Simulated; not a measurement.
# InGaAs2: response properties, part 2 of 4

Aim: for InGaAs2, relax the cell, tighten the relaxation for response calculations, get the zone-centre modes, read the electric field gradients at the nuclei and compute the elastic constants.

DFT LDA, scalar-relativistic, plane waves, PAW. Earlier steps stand in the parts before.

## (3) Relaxing cell and atoms

The input, input.yaml:

```yaml
crystal:
  lattice:
    - [2.1144150349, 1.2207580896, 6.9005105933]
    - [-2.1144150349, 1.2207580896, 6.9005105933]
    - [0.0, -2.4415161791, 6.9005105933]
  atoms:
    - { symbol: In, position: [0.624858, 0.624858, 0.624858] }
    - { symbol: Ga, position: [0.124789, 0.124789, 0.124789] }
    - { symbol: As, position: [0.00475, 0.00475, 0.00475] }
    - { symbol: As, position: [0.495604, 0.495604, 0.495604] }
basis:
  ecutwfc: 420
kpoints:
  mp_grid: { grid: [12, 12, 12] }
hamiltonian:
  xc: lda
scf:
  occupations: { method: gaussian, width: 0.1 }
output:
  forces: true
  stress: true
  eigenvalues: true
  write_density: true
  write_potential: true
  elf: true
  volumetric_format: npy
relax:
  adjacent_minimum: "off"
  f_tol: 0.005
  max_steps: 80
  cell: { stress_tol: 0.05 }
```

Command:

```bash
> dft run input.yaml --threads 2 --pin off --max-ram 6144MiB --backend cpu --events-out ev --progress --plain --runs-dir out
```

Output:

```text
Warning: RAYON_NUM_THREADS=2 ignored (pool sized by the plan → 2); use --threads N
basis.fft_grid_basis auto: the FFT boxes are laid along the combinations [[1, -1, 0], [0, 1, 0], [0, -1, 1]] of the cell's own vectors, 4.229, 7.320 and 4.229 Å long. The dense box has 30×50×30 points. Along the cell's own vectors, as sized, it would have 50×50×50, 2.78 times as many. Of the 6 symmetry operations that the crystal satisfies within crystal.symmetry.tolerance (time reversal apart; of a slab, those that keep its plane) the dense box along the cell's own vectors carries 6, and the one as laid loses 4 of those. basis.fft_grid_basis: typed keeps the cell's own vectors: state it where this run's energies or levels are differenced outside the engine with another run's, or held beside a run that keeps those vectors. Those combinations have planes normal to reciprocal vector 3, as the cell's own vectors have. Each planar average written beside output.write_density, output.write_potential has a row for each plane of the box: 30. The volumetric files lie along those combinations, not along the cell's own vectors: a cube or XSF file states them, and fields.json those of NumPy files.
Engine: dft, x86_64-unknown-linux-gnu
Pseudopotentials: kind: paw
Pseudopotential: In, paw, valence charge 13, recommended cutoff 420 eV (normal), In.paw
Pseudopotential: Ga, paw, valence charge 13, recommended cutoff 420 eV (normal), Ga.paw
Pseudopotential: As, paw, valence charge 15, recommended cutoff 420 eV (normal), As.paw
Functional definition: SPW92
  exchange = slater_x
  correlation = pw_c
Crystal: 4 atoms, lattice volume = 106.869 Å³
Basis set: ecut = 420 eV, 2093 PW (Γ), FFT grids on a1−a2, a2, −a2+a3
Bands: 34, of which v1, the nominal top of the filled ones, is band 28 counted from 1 (27 counted from 0)
Symmetry: 6 space group operations
Space group: R3m (ITA 160), of the structure as read, at distance tolerance 4.7e-5 Å
k-points: 189 of 1728 (time reversal used)
Non-local potential: In, projectors of the file, l = 0: 2, l = 1: 2, l = 2: 2, l = 3: 2
Non-local potential: Ga, projectors of the file, l = 0: 2, l = 1: 2, l = 2: 3, l = 3: 1
Non-local potential: As, projectors of the file, l = 0: 2, l = 1: 2, l = 2: 3, l = 3: 1
PAW form: soft (Blöchl's): semilocal exchange-correlation on the pseudo side does not see the compensation charge
PAW frozen core: In, regenerated for the run's functional, and the local potential with it (the file was generated under x = pbe(κ = 0.804, μ = 0.2195149727645171), c = pbe(β = 0.06672455060314922))
PAW frozen core: Ga, regenerated for the run's functional, and the local potential with it (the file was generated under x = pbe(κ = 0.804, μ = 0.2195149727645171), c = pbe(β = 0.06672455060314922))
PAW frozen core: As, regenerated for the run's functional, and the local potential with it (the file was generated under x = pbe(κ = 0.804, μ = 0.2195149727645171), c = pbe(β = 0.06672455060314922))
PAW one-centre angular grid: In, 590 points (default); XC on 64 Gauss nodes
PAW one-centre angular grid: Ga, 590 points (default); XC on 64 Gauss nodes
PAW one-centre angular grid: As, 590 points (default); XC on 64 Gauss nodes
Initial density: superposition of atomic densities (neutral atoms: chi_scale 0, normalization atom), corrected by the library's trained network
Initial wavefunctions: pseudopotential atomic-orbital guess
Functional: x = slater, c = lda
SCF iter   1: F=—  HF=-18712.316931 eV  |F-HF|=—  |Δ(HF+E_count)|=         —  Δρ=6.30e-3  dr2=3.79e-2  ethr=1.77e-3  ⟨swp⟩=6.0  Hψ=26315  notcnv=0
preconditioner: auto → Kerker (q_TF=auto, 2.450 Å⁻¹)  [metal: Δε(μ)=0.057 eV  Ē_g=13.980 eV  σ=0.100 eV  W_gap=0.30  n_scr=28 (ndim 8)  ℏωp=21.6 eV  f_vac=0.112  D(μ)=0.07/eV (n_scr^D=0)]
SCF iter   2: F=—  HF=-18712.307146 eV  |F-HF|=—  |Δ(HF+E_count)|=   9.79e-3  Δρ=3.41e-3  dr2=1.37e-2  ethr=6.76e-5  ⟨swp⟩=1.0  Hψ=7938  notcnv=0
SCF iter   3: F=—  HF=-18712.304118 eV  |F-HF|=—  |Δ(HF+E_count)|=   3.03e-3  Δρ=8.41e-4  dr2=2.14e-3  ethr=2.45e-5  ⟨swp⟩=3.0  Hψ=9735  notcnv=0
SCF iter   4: F=—  HF=-18712.303813 eV  |F-HF|=—  |Δ(HF+E_count)|=   3.05e-4  Δρ=3.85e-4  dr2=6.42e-4  ethr=3.82e-6  ⟨swp⟩=2.0  Hψ=11423  notcnv=0
SCF iter   5: F=—  HF=-18712.303672 eV  |F-HF|=—  |Δ(HF+E_count)|=   1.40e-4  Δρ=2.45e-4  dr2=2.38e-4  ethr=1.15e-6  ⟨swp⟩=2.0  Hψ=10833  notcnv=0
SCF iter   6: F=—  HF=-18712.303624 eV  |F-HF|=—  |Δ(HF+E_count)|=   4.82e-5  Δρ=1.33e-4  dr2=6.31e-5  ethr=4.26e-7  ⟨swp⟩=2.0  Hψ=9532  notcnv=0
SCF iter   7: F=—  HF=-18712.303608 eV  |F-HF|=—  |Δ(HF+E_count)|=   1.59e-5  Δρ=5.74e-5  dr2=1.32e-5  ethr=1.13e-7  ⟨swp⟩=2.0  Hψ=11470  notcnv=0  defer=10
SCF iter   8: F=—  HF=-18712.303605 eV  |F-HF|=—  |Δ(HF+E_count)|=   3.72e-6  Δρ=2.74e-5  dr2=3.26e-6  ethr=2.35e-8  ⟨swp⟩=2.0  Hψ=11425  notcnv=0  defer=14
SCF iter   9: F=—  HF=-18712.303604 eV  |F-HF|=—  |Δ(HF+E_count)|=   2.42e-7  Δρ=1.37e-5  dr2=5.03e-7  ethr=5.82e-9  ⟨swp⟩=2.0  Hψ=10490  notcnv=0  defer=15
SCF iter  10: F=-18712.303604 eV  HF=-18712.303604 eV  |F-HF|=4.54e-8  |Δ(HF+E_count)|=   2.10e-7  Δρ=6.22e-6  dr2=8.90e-8  ethr=1.79e-10  ⟨swp⟩=10.7  Hψ=45525  notcnv=0
SCF 1 converged in 10 iterations: F = -18712.303604 eV  dr2 = 8.90e-8
relax step   1: F+E_penalty+E_count = -18712.30360410 eV  Δ(F+E_penalty+E_count) = +0.000e0 eV  max|allowed force component| = 3.336e-2 eV/Å  Δτ_max = 0.0000 Å  P = -4.323 GPa  Ω = 106.869 Å³  (10 SCF iters, dr2 threshold 1.00e-7 eV, accepted)
Crystal: 4 atoms, lattice volume = 96.903 Å³
Basis set: ecut = 420 eV, 1901 PW (Γ), FFT grids on a1−a2, a2, −a2+a3
Initial density: handed on by an earlier stage of this run
Initial wavefunctions: those handed on with the density
iter 1 solved again at ethr=3.51e-5 eV; its pass at ethr=3.10e-3 eV (dr2=1.96e-2 eV) is discarded
SCF iter   1: F=—  HF=-18712.413518 eV  |F-HF|=—  |Δ(HF+E_count)|=         —  Δρ=3.89e-3  dr2=1.95e-2  ethr=3.51e-5  ⟨swp⟩=1.1  Hψ=31507  notcnv=0
preconditioner: auto → Resta (q_TF=auto, 2.490 Å⁻¹)  ε∞=3.5  [insulator: Δε(μ)=0.254 eV  Ē_g=14.413 eV  σ=0.100 eV  W_gap=0.81  n_scr=28 (ndim 8)  ℏωp=22.6 eV  f_vac=0.050  D(μ)=0.03/eV (n_scr^D=0)  ε∞_Penn≈3.5]
SCF iter   2: F=—  HF=-18712.409215 eV  |F-HF|=—  |Δ(HF+E_count)|=   4.30e-3  Δρ=2.20e-3  dr2=6.08e-3  ethr=3.48e-5  ⟨swp⟩=1.8  Hψ=6632  notcnv=0
SCF iter   3: F=—  HF=-18712.407978 eV  |F-HF|=—  |Δ(HF+E_count)|=   1.24e-3  Δρ=4.27e-4  dr2=3.13e-4  ethr=1.08e-5  ⟨swp⟩=2.1  Hψ=10754  notcnv=0
SCF iter   4: F=—  HF=-18712.407804 eV  |F-HF|=—  |Δ(HF+E_count)|=   1.74e-4  Δρ=2.02e-4  dr2=5.01e-5  ethr=5.60e-7  ⟨swp⟩=2.0  Hψ=11719  notcnv=0
SCF iter   5: F=—  HF=-18712.407814 eV  |F-HF|=—  |Δ(HF+E_count)|=   9.55e-6  Δρ=4.85e-5  dr2=2.58e-6  ethr=8.94e-8  ⟨swp⟩=2.0  Hψ=11623  notcnv=0
SCF iter   6: F=—  HF=-18712.407815 eV  |F-HF|=—  |Δ(HF+E_count)|=   1.26e-6  Δρ=1.56e-5  dr2=3.16e-7  ethr=7.14e-10  ⟨swp⟩=11.0  Hψ=57630  notcnv=0
SCF iter   7: F=-18712.407815 eV  HF=-18712.407815 eV  |F-HF|=3.83e-9  |Δ(HF+E_count)|=   1.73e-7  Δρ=4.33e-6  dr2=1.42e-8  ethr=5.63e-10  ⟨swp⟩=9.6  Hψ=47877  notcnv=0
SCF 2 converged in 7 iterations: F = -18712.407815 eV  dr2 = 1.42e-8
  Residual-converged pass: ⟨swp⟩=1.0  Hψ=7187  notcnv=0  max |occ|·‖R‖ = 7.1e-9 eV (tolerance 1.0e-8 eV)  dr2=1.42e-8  dr2_onsite=5.23e-9  max |Δocc| = 2.1e-11
relax step   2: F+E_penalty+E_count = -18712.40781475 eV  Δ(F+E_penalty+E_count) = -1.042e-1 eV  max|allowed force component| = 3.967e-1 eV/Å  Δτ_max = 0.0230 Å  P = +1.340 GPa  Ω = 96.903 Å³  energy of the carried Pulay correction = +1.655e-3 eV  (7 SCF iters, dr2 threshold 4.00e-7 eV, accepted)
Crystal: 4 atoms, lattice volume = 98.779 Å³
Basis set: ecut = 420 eV, 1919 PW (Γ), FFT grids on a1−a2, a2, −a2+a3
iter 1 solved again at ethr=4.93e-6 eV; its pass at ethr=3.10e-3 eV (dr2=2.76e-3 eV) is discarded
SCF iter   1: F=—  HF=-18712.424391 eV  |F-HF|=—  |Δ(HF+E_count)|=         —  Δρ=1.70e-3  dr2=2.79e-3  ethr=4.93e-6  ⟨swp⟩=1.5  Hψ=32401  notcnv=0
preconditioner: auto → Resta (q_TF=auto, 2.482 Å⁻¹)  ε∞=3.5  [insulator: Δε(μ)=0.135 eV  Ē_g=14.310 eV  σ=0.100 eV  W_gap=0.65  n_scr=28 (ndim 8)  ℏωp=22.4 eV  f_vac=0.078  D(μ)=0.04/eV (n_scr^D=0)  ε∞_Penn≈3.5]
SCF iter   2: F=—  HF=-18712.423730 eV  |F-HF|=—  |Δ(HF+E_count)|=   6.62e-4  Δρ=9.13e-4  dr2=7.52e-4  ethr=4.93e-6  ⟨swp⟩=2.0  Hψ=8470  notcnv=0
SCF iter   3: F=—  HF=-18712.423580 eV  |F-HF|=—  |Δ(HF+E_count)|=   1.50e-4  Δρ=1.52e-4  dr2=3.07e-5  ethr=1.34e-6  ⟨swp⟩=2.0  Hψ=11719  notcnv=0
SCF iter   4: F=—  HF=-18712.423569 eV  |F-HF|=—  |Δ(HF+E_count)|=   1.01e-5  Δρ=6.67e-5  dr2=5.36e-6  ethr=5.49e-8  ⟨swp⟩=2.0  Hψ=11714  notcnv=0
SCF iter   5: F=—  HF=-18712.423569 eV  |F-HF|=—  |Δ(HF+E_count)|=   3.94e-7  Δρ=1.82e-5  dr2=5.45e-7  ethr=9.58e-9  ⟨swp⟩=2.0  Hψ=11665  notcnv=0
SCF iter   6: F=-18712.423569 eV  HF=-18712.423569 eV  |F-HF|=7.56e-8  |Δ(HF+E_count)|=   1.51e-7  Δρ=7.78e-6  dr2=5.43e-8  ethr=7.14e-10  ⟨swp⟩=9.2  Hψ=45982  notcnv=0
SCF 3 converged in 6 iterations: F = -18712.423569 eV  dr2 = 5.43e-8
relax step   3: F+E_penalty+E_count = -18712.42356908 eV  Δ(F+E_penalty+E_count) = -1.575e-2 eV  max|allowed force component| = 1.208e-1 eV/Å  Δτ_max = 0.0393 Å  P = -0.123 GPa  Ω = 98.779 Å³  energy of the carried Pulay correction = +1.331e-3 eV  (6 SCF iters, dr2 threshold 4.00e-7 eV, accepted)
[... 10 lines left out ...]
relax step   4: F+E_penalty+E_count = -18712.42482010 eV  Δ(F+E_penalty+E_count) = -1.251e-3 eV  max|allowed force component| = 6.832e-3 eV/Å  Δτ_max = 0.0113 Å  P = -0.050 GPa  Ω = 98.724 Å³  energy of the carried Pulay correction = +1.340e-3 eV  (5 SCF iters, dr2 threshold 4.00e-7 eV, accepted)
[... 9 lines left out ...]
relax step   5: F+E_penalty+E_count = -18712.42485008 eV  Δ(F+E_penalty+E_count) = -2.998e-5 eV  max|allowed force component| = 9.364e-4 eV/Å  Δτ_max = 0.0007 Å  P = -0.006 GPa  Ω = 98.653 Å³  energy of the carried Pulay correction = +1.353e-3 eV  (4 SCF iters, dr2 threshold 8.27e-9 eV, accepted)
Initial wavefunctions: pseudopotential atomic-orbital guess (no wavefunctions were taken with the density)
iter 1 solved again at ethr=1.47e-7 eV; its pass at ethr=3.10e-3 eV (dr2=8.21e-5 eV) is discarded
SCF iter   1: F=—  HF=-18712.423595 eV  |F-HF|=—  |Δ(HF+E_count)|=         —  Δρ=7.01e-5  dr2=1.18e-6  ethr=1.47e-7  ⟨swp⟩=2.0  Hψ=39953  notcnv=0
preconditioner: auto → Resta (q_TF=auto, 2.483 Å⁻¹)  ε∞=3.5  [insulator: Δε(μ)=0.143 eV  Ē_g=14.319 eV  σ=0.100 eV  W_gap=0.68  n_scr=28 (ndim 8)  ℏωp=22.4 eV  f_vac=0.075  D(μ)=0.04/eV (n_scr^D=0)  ε∞_Penn≈3.5]
SCF iter   2: F=—  HF=-18712.423594 eV  |F-HF|=—  |Δ(HF+E_count)|=   1.06e-6  Δρ=4.86e-5  dr2=8.92e-7  ethr=2.11e-9  ⟨swp⟩=2.0  Hψ=11714  notcnv=0
SCF iter   3: F=—  HF=-18712.423594 eV  |F-HF|=—  |Δ(HF+E_count)|=   8.78e-8  Δρ=1.33e-5  dr2=6.42e-8  ethr=1.59e-9  ⟨swp⟩=2.0  Hψ=8765  notcnv=0
SCF iter   4: F=—  HF=-18712.423594 eV  |F-HF|=—  |Δ(HF+E_count)|=   7.07e-8  Δρ=3.30e-6  dr2=7.46e-9  ethr=1.15e-10  ⟨swp⟩=2.0  Hψ=9829  notcnv=0
SCF iter   5: F=—  HF=-18712.423594 eV  |F-HF|=—  |Δ(HF+E_count)|=   4.74e-9  Δρ=1.06e-6  dr2=4.40e-10  ethr=1.33e-11  ⟨swp⟩=2.1  Hψ=11031  notcnv=0
SCF iter   6: F=—  HF=-18712.423594 eV  |F-HF|=—  |Δ(HF+E_count)|=  7.06e-10  Δρ=3.29e-7  dr2=5.29e-11  ethr=1.00e-12  ⟨swp⟩=2.0  Hψ=10856  notcnv=0
SCF iter   7: F=-18712.423594 eV  HF=-18712.423594 eV  |F-HF|=0.00e0  |Δ(HF+E_count)|=  1.82e-11  Δρ=6.91e-8  dr2=2.31e-12  ethr=1.00e-12  ⟨swp⟩=5.8  Hψ=28661  notcnv=0
SCF 6 converged in 7 iterations: F = -18712.423594 eV  dr2 = 2.31e-12
relax step   6: F+E_penalty+E_count = -18712.42359385 eV  Δ(F+E_penalty+E_count) = +1.256e-3 eV  max|allowed force component| = 9.108e-4 eV/Å  Δτ_max = 0.0000 Å  P = -0.011 GPa  Ω = 98.653 Å³  stress off target by 1.32e-2 GPa  SCF on the basis re-selected at this cell (its energy is not comparable with the rows above)  (7 SCF iters)
basis re-selected at this cell: Δ(F+E_penalty+E_count) = +1.256e-3 eV, ΔP = -0.004 GPa vs the last step (what re-selecting the basis moved, of the pressure what is left beyond the Pulay correction that the steps carried, after the strain that the cell walked since its last selection, with what the two solves' SCF thresholds leave and, on support functions, any second-order correction that the steps lacked; it is no measure of the basis error at this ecutwfc). The dense FFT grid was sized anew with the basis: this SCF ran on 30×48×30 points, the steps before it on 30×50×30, so part of this shift can come from that change (see relax.cell in the input reference). This SCF's stress stands 1.32e-2 GPa from its target on what of the cell is left free (relax.cell.stress_tol is 5.00e-2 GPa) and its largest allowed force component is 9.11e-4 eV/Å (relax.f_tol is 5.00e-3 eV/Å): within both
SCF converged after 7 iterations
Free energy (F): -18712.423594 eV
Harris-Foulkes:  -18712.423594 eV  (|F-HF|=0.00e0)
Internal energy: -18712.423382 eV  (E = F + TS)
E sigma→0 (E₀):  -18712.423488 eV
Entropy (-TS):   -0.000211 eV (-0.053 meV/atom)
Fermi energy:    8.093546 eV
--- Per-component energies (eV) ---
  E_band       = -635.105887
  E_kinetic    = 569.364875
  E_local      = -7202.179930  (includes V_loc(G=0)·N_el)
  E_nonlocal   = -533.560382
  E_hartree    = 3557.961569
  E_xc         = -440.785438
  E_vxc        = -319.572059  (∫ρ·V_xc dr)
  E_paw        = -9436.610600  (= ΣΔE_a)
  E_vpaw       = -265.081455  (= ΣTr[D̂ρ^β])
  E_aug_tail   = -0.000085  (compensation charges beyond the density's cutoff)
  E_ewald      = -5232.776868
  E_core_change = 6.163476  (= ΣΔE_core)
  E_smearing   = -0.000211  (= −TS)
  E_closure    = -0.000000  (closes the sum)
  Σ components = -18712.423594   (vs F -18712.423594, Δ=0.00e0)
--- Forces (eV/Å), atoms counted from 1 ---
  atom   1  In    -0.00000000    -0.00000000    -0.00086495
  atom   2  Ga     0.00000000    -0.00000000    -0.00027434
  atom   3  As     0.00000000     0.00000000     0.00022979
  atom   4  As     0.00000000     0.00000000     0.00091124
  max |Σ_I F_I| component: 1.73e-6 eV/Å
--- Stress (GPa, compression-positive) ---
       -0.009349       0.000000       0.000000
        0.000000      -0.009349      -0.000000
        0.000000      -0.000000      -0.013193
  P = ⅓ Tr σ = -0.0106 GPa (-0.106 kbar)
--- Band table (eV; the first three rows and the last of 189) ---
  k-point 0: bands = ["-27.4662", "-27.4662", "-27.4622", "-27.4555", "-27.4555", "-27.1668", "-27.1596", "-27.1596", "-27.1473", "-27.1473", "-7.1067", "-7.0448", "-7.0448", "-6.9879", "-6.9879", "-6.4720", "-6.3899", "-6.3899", "-6.2560", "-6.2560", "-4.5301", "-2.8415", "1.5533", "6.7622", "6.7622", "7.5982", "7.9049", "8.0361", "8.0361", "9.0160", "11.6313", "11.6313", "11.6951", "12.6789"]
  k-point 1: bands = ["-27.4663", "-27.4662", "-27.4621", "-27.4555", "-27.4555", "-27.1667", "-27.1597", "-27.1596", "-27.1473", "-27.1472", "-7.1063", "-7.0472", "-7.0432", "-6.9886", "-6.9878", "-6.4737", "-6.3945", "-6.3857", "-6.2586", "-6.2557", "-4.4565", "-2.7952", "1.5952", "6.0420", "6.6674", "6.8963", "7.7398", "7.8594", "8.7604", "9.5740", "11.4784", "11.8788", "11.9247", "12.4715"]
  k-point 2: bands = ["-27.4663", "-27.4660", "-27.4620", "-27.4556", "-27.4555", "-27.1667", "-27.1597", "-27.1596", "-27.1473", "-27.1471", "-7.1057", "-7.0534", "-7.0389", "-6.9906", "-6.9874", "-6.4852", "-6.3990", "-6.3747", "-6.2650", "-6.2542", "-4.2428", "-2.6661", "1.6971", "5.0187", "5.7686", "6.4349", "7.3726", "7.4539", "9.5411", "10.2814", "11.2507", "12.2060", "12.4837", "12.7382"]
  k-point 188: bands = ["-27.4662", "-27.4662", "-27.4622", "-27.4555", "-27.4555", "-27.1668", "-27.1596", "-27.1596", "-27.1473", "-27.1473", "-7.1047", "-7.0443", "-7.0443", "-6.9875", "-6.9875", "-6.4830", "-6.3906", "-6.3906", "-6.2562", "-6.2562", "-3.9922", "-3.7109", "3.7117", "4.0264", "6.9949", "6.9949", "7.6089", "7.6089", "8.5642", "9.7898", "12.1609", "12.1609", "12.6916", "12.9124"]
--- Relaxed structure (5 steps of the walk, 5 accepted, 1 SCFs on fresh bases) ---
  F+E_penalty+E_count = -18712.42359385 eV   max|allowed force component| = 9.108e-4 eV/Å   (the final SCF, on the basis selected at the relaxed cell)
  cell:  # Å, volume = 98.6525 Å³
    - [2.0555517962194942, 1.1867733828968225, 6.740011330601731]
    - [-2.0555517962194942, 1.1867733828968225, 6.740011330601731]
    - [1.3210297932435002e-34, -2.3735467657448077, 6.740011330610331]
  atoms:
    - { symbol: In, position: [0.6242874762594055, 0.6242874762594055, 0.6242874762594057] }
    - { symbol: Ga, position: [0.12504489019078746, 0.12504489019078746, 0.12504489019078752] }
    - { symbol: As, position: [0.005328991146942758, 0.005328991146942758, 0.00532899114694276] }
    - { symbol: As, position: [0.4953396424028642, 0.4953396424028642, 0.4953396424028644] }
```

It took 4.3 min on 2 threads of Intel Xeon Platinum 8259CL at 2.50GHz (Skylake/Cascade Lake), shared host; peak memory 0.87 GiB.

Step by step:

| step | E - E(step 1) (eV/cell) | largest force component (eV/Å) | pressure (GPa) | volume (Å³) |
| --- | --- | --- | --- | --- |
| 1 | 0.0000 | 0.0334 | -4.32 | 106.87 |
| 2 | -0.1042 | 0.3967 | 1.34 | 96.90 |
| 3 | -0.1200 | 0.1208 | -0.12 | 98.78 |
| 4 | -0.1212 | 0.0068 | -0.05 | 98.72 |
| 5 | -0.1212 | 0.0009 | -0.01 | 98.65 |
| 6 | -0.1200 | 0.0009 | -0.01 | 98.65 |

Step 1 is the start. Step 6 repeats the geometry before it on a plane-wave basis chosen anew for that cell, so its energy need not be comparable with the rows above.

Lengths and angles in the start's conventional setting:

|  | before | after | change |
| --- | --- | --- | --- |
| a (Å) | 4.229 | 4.111 | -2.8 % |
| b (Å) | 4.229 | 4.111 | -2.8 % |
| c (Å) | 20.702 | 20.220 | -2.3 % |
| volume (Å³/atom) | 26.72 | 24.66 | -7.7 % |
| shortest distance (Å) | 2.485 | 2.421 | -2.6 % |
| space group (0.01 Å) | R3m | R3m | same |

The run keeps the 6 symmetry operations of the start, so it could not have lowered the symmetry.

Axes a, b and c in the maps are those of this run's conventional cell (a, b, c = 4.111, 4.111, 20.220 Å).

Density in a lattice plane of the grid's cell (edges 4.11 and 20.22 Å, at 0.000 of the third edge), which holds In and Ga and As.

Values in e/Å³, 12 rows by 6 columns:
```
 0.05  0.05  0.08  0.11  0.08  0.05
 0.02  0.05  0.21  0.39  0.21  0.05
 0.01  0.03  0.07  0.12  0.07  0.03
 0.94  0.37  0.23  0.26  0.23  0.37
 1.27  0.41  0.08  0.04  0.08  0.41
31.44  2.08  0.21  0.10  0.21  2.08
 0.07  0.07  0.07  0.09  0.07  0.07
 0.03  0.06  0.23  0.43  0.23  0.06
 0.02  0.03  0.08  0.12  0.08  0.03
 0.53  0.27  0.21  0.24  0.21  0.28
 0.73  0.30  0.07  0.04  0.07  0.30
31.12  2.07  0.24  0.12  0.24  2.07
```
Columns run along the first of these edges and rows up along the second, over one cell in 6 and 12 even steps from the bottom left corner. Atoms in the plane (fractional): In at (0.00, 0.62), Ga at (1.00, 0.13), As at (1.00, 0.01), As at (1.00, 0.50).

ELF in the same plane.

Ten even steps from ' ' (0.01) to '@' (0.73):
```
####------##
    ..--..  
  ..**%%**..
  ..##%%##..
    ..--..  
::::++**++::
  --**%%**--
  ----::----
@@%%::  ::%%
--####--####
%%%%++--++%%
    ..--..  
  ..##@@##..
  ..++==++..
    ::--::  
::::==**==::
..--%%##%%--
..----::----
@@@@--  --@@
--####::####
```
Columns run along the first of these edges and rows up along the second, over one cell in 6 and 20 even steps from the bottom left corner. Atoms in the plane (fractional): In at (0.00, 0.62), Ga at (1.00, 0.13), As at (1.00, 0.01), As at (1.00, 0.50).

Both are smooth fields of the valence electrons: close to the nuclei they are not physical.

Maxima of ELF outside the ion cores: 0.77 on the As–Ga line, 1.1 Å from As; 0.74 on the As–In line, 1.1 Å from As.

(Continued in part 3 of 4.)
